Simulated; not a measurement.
# Si2Ru under changes of volume

One of the cells (14.596 Å³/atom); the others are scaled copies at fixed shape and fractional positions:

```
CELL_PARAMETERS angstrom
2.87999 0.00000 0.00000
0.00000 2.87999 0.00000
0.00000 0.00000 5.27942
ATOMIC_POSITIONS crystal
Ru 0.00000 0.00000 0.00000
Si 0.50000 0.50000 0.27949
Si 0.50000 0.50000 0.72051
```

The cell comes from a database or a generator and needn't be the stable form of this composition.

| Quantity | Value |
| --- | --- |
| Program | unnamed code |
| Functional | PBEsol |
| Potentials or basis | built-in PAW |
| Cutoff | 420 eV (not typed: the program's choice for these potentials) |
| k mesh | 9 × 9 × 5 |
| Occupations | fermi-dirac, width 0.05 eV |
| Spin | no spin polarisation |

```tsv
volume (Å³/atom)	energy over the lowest point (meV/atom)	pressure (GPa)	largest force (eV/Å)
13.721	?	?	?
14.013	0.12	2.1	0.008
14.304	0.00	-1.8	0.143
14.596	6.51	-5.4	0.271
14.888	19.49	-8.8	0.376
15.180	38.42	-11.9	0.470
15.472	62.64	-14.6	0.558
```

Task: What does the run at 13.721 Å³/atom give?

Result: Energy over the lowest point 7.66 meV/atom; pressure 6.5 GPa; largest force 0.157 eV/Å.

Worked out: A Birch-Murnaghan fit of order 3 (a polynomial in V^(-2/3)) to the other rows has its minimum at 14.17 Å³/atom with B0 = V·E''(V) = 188 GPa (rough, since the energies scatter) at fixed shape and positions, which overstates the stiffness. It gives 7.68 meV/atom at 13.721 Å³/atom, against the run's 7.66, and -dE/dV = 6.3 GPa, against 6.5.

Energies are extrapolated to zero smearing.

Caveats: the PAW data sets come from PBE, with cores solved anew for the run's functional, which leaves a small shift of forces and pressure.

Timing: 7 timed runs behind this (PBEsol single point; inputs of 3 atoms) needed 1.3 to 2.2 s of wall time each (median 1.5 s), on one thread of Intel Xeon at 2.3 GHz. Launch command: `dft run input.yaml --threads 1 --pin off --max-ram 3584MiB --backend cpu --events-out ev --progress --plain --runs-dir out`. The hosts were shared, and the program was a development build.
